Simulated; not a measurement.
# Li2ZnO2: further runs on a relaxed guess, part 3 of 3

This session takes a relaxed cell of Li2ZnO2 and sets out to get the carriers' masses and see how the gap depends on the level of theory.

DFT PBE, scalar-relativistic, plane waves, PAW. The steps go on from the part before.

## (9) Changed: basis.precision f64, xc pbesol, eigensolver.kind davidson, n_extra_bands 4, ecutwfc left out

The input, input.yaml:

```yaml
crystal:
  lattice:
    - [3.1597202814, 0.0, 0.0]
    - [-1.5798601407, 2.7363980325, 0.0]
    - [0.0, 0.0, 5.1779434802]
  atoms:
    - { symbol: Li, position: [0.6666666667, 0.3333333333, 0.6404971228] }
    - { symbol: Li, position: [0.3333333333, 0.6666666667, 0.3595028772] }
    - { symbol: Zn, position: [0.0, 0.0, 0.0] }
    - { symbol: O, position: [0.6666666667, 0.3333333333, 0.2406659449] }
    - { symbol: O, position: [0.3333333333, 0.6666666667, 0.7593340551] }
basis:
  precision: f64
kpoints:
  mp_grid: { grid: [6, 6, 4] }
hamiltonian:
  xc: pbesol
scf:
  occupations: { method: gaussian, width: 0.02 }
  eigensolver: { kind: davidson }
  n_extra_bands: 4
output:
  forces: true
  eigenvalues: true
  stress: true
```

Command:

```bash
$ dft run input.yaml --threads 1 --pin off --max-ram 2560MiB --backend cpu --events-out ev --progress --plain --runs-dir out
```

What it wrote, cut to the lines that bear on the results:

```text
Warning: RAYON_NUM_THREADS=1 ignored (pool sized by the plan → 1); use --threads N
scf.n_extra_bands = 4 over 15 filled bands (N_el = 30.0): the run solves 19 bands
[...]
Pseudopotentials: kind: paw
Pseudopotential: Li, paw, valence charge 3, recommended cutoff 420 eV (normal), Li.paw
Pseudopotential: Zn, paw, valence charge 12, recommended cutoff 420 eV (normal), Zn.paw
Pseudopotential: O, paw, valence charge 6, recommended cutoff 420 eV (normal), O.paw
[...]
  atom   5  O      0.00000000    -0.00000000     0.19544267
[...]
--- Stress (GPa, compression-positive) ---
       -4.799212       0.000000      -0.000000
        0.000000      -4.799212       0.000000
       -0.000000       0.000000      -4.541573
  P = ⅓ Tr σ = -4.7133 GPa (-47.133 kbar)
--- Band table (eV; the first three rows and the last of 24) ---
  k-point 0: bands = ["-36.6900", "-36.5278", "-10.9500", "-10.1821", "0.2753", "0.9139", "0.9139", "1.4174", "1.4174", "2.2278", "5.0961", "5.0961", "5.2558", "5.4765", "5.4765", "8.5323", "12.7409", "14.8172", "17.9980"]
[...]
```

Wall time 1 s (1 thread of Intel Xeon 6975P-C (Granite Rapids), shared host); peak memory 0.37 GiB.

```tsv
run	ending	energy change	pressure (GPa)	gap (eV)	force (eV/Å)	cycles	time
step 8	converged	-	-4.9	4.66	0.21	-	3.7 min
variant	converged	not comparable	-4.7	2.85	0.20	6	1 s
```

After a change of functional the difference of the totals has no physical meaning; the gap on the mesh goes from 4.66 to 2.85 eV.

## (10) Comparison of the levels of theory

```tsv
level	gap (eV)	gap less that of HSE06 (eV)	pressure (GPa)	CPU time	against the first
PBE	2.93	-1.72	0.0	35 s	× 1
r2SCAN	3.54	-1.12	-5.1	43 s	× 1.2
HSE06	4.66	+0.00	-4.9	3.7 min	× 6.3
```

All at the geometry relaxed with the first. Hybrids ran on coarser meshes and shorter paths, so their times and gaps are not like for like.

## (11) Results

This closing draws on all 3 parts.

| quantity | value |
| --- | --- |
| gap over the zone | 2.93 eV, indirect |
| valence top, conduction bottom (fractional k) | (0.000, 0.000, 0.500), (0.000, 0.000, 0.000) |
| hole masses | 0.54 to 5.20 m0 along the directions sampled |
| electron masses | 0.39 to 0.43 m0 along the directions sampled |
| gap (r2SCAN) | 3.54 eV, indirect on the path |
| Bader charges (r2SCAN) | Li +0.87, Zn +1.26, O -1.50 e |
| gap over the zone (r2SCAN) | 3.54 eV, indirect |
| valence top, conduction bottom (fractional k) (r2SCAN) | (0.000, 0.000, 0.500), (0.000, 0.000, 0.000) |
| hole masses (r2SCAN) | 0.55 to 5.27 m0 along the directions sampled |
| electron masses (r2SCAN) | 0.41 to 0.44 m0 along the directions sampled |
| gap (HSE06) | 4.66 eV, indirect on the path |

What this shows: Electron masses come out at 0.39 to 0.43 and hole masses at 0.54 to 5.20 m0. These cover the sampled directions only. The gap runs from 2.93 eV with PBE to 4.66 eV with HSE06. Exact exchange in HSE06 widens it by 1.72 eV. At this fixed cell r2SCAN gives -5.1 GPa, so it would relax to a smaller volume. HSE06 cost 6.3 times the CPU time of PBE on a shared host.
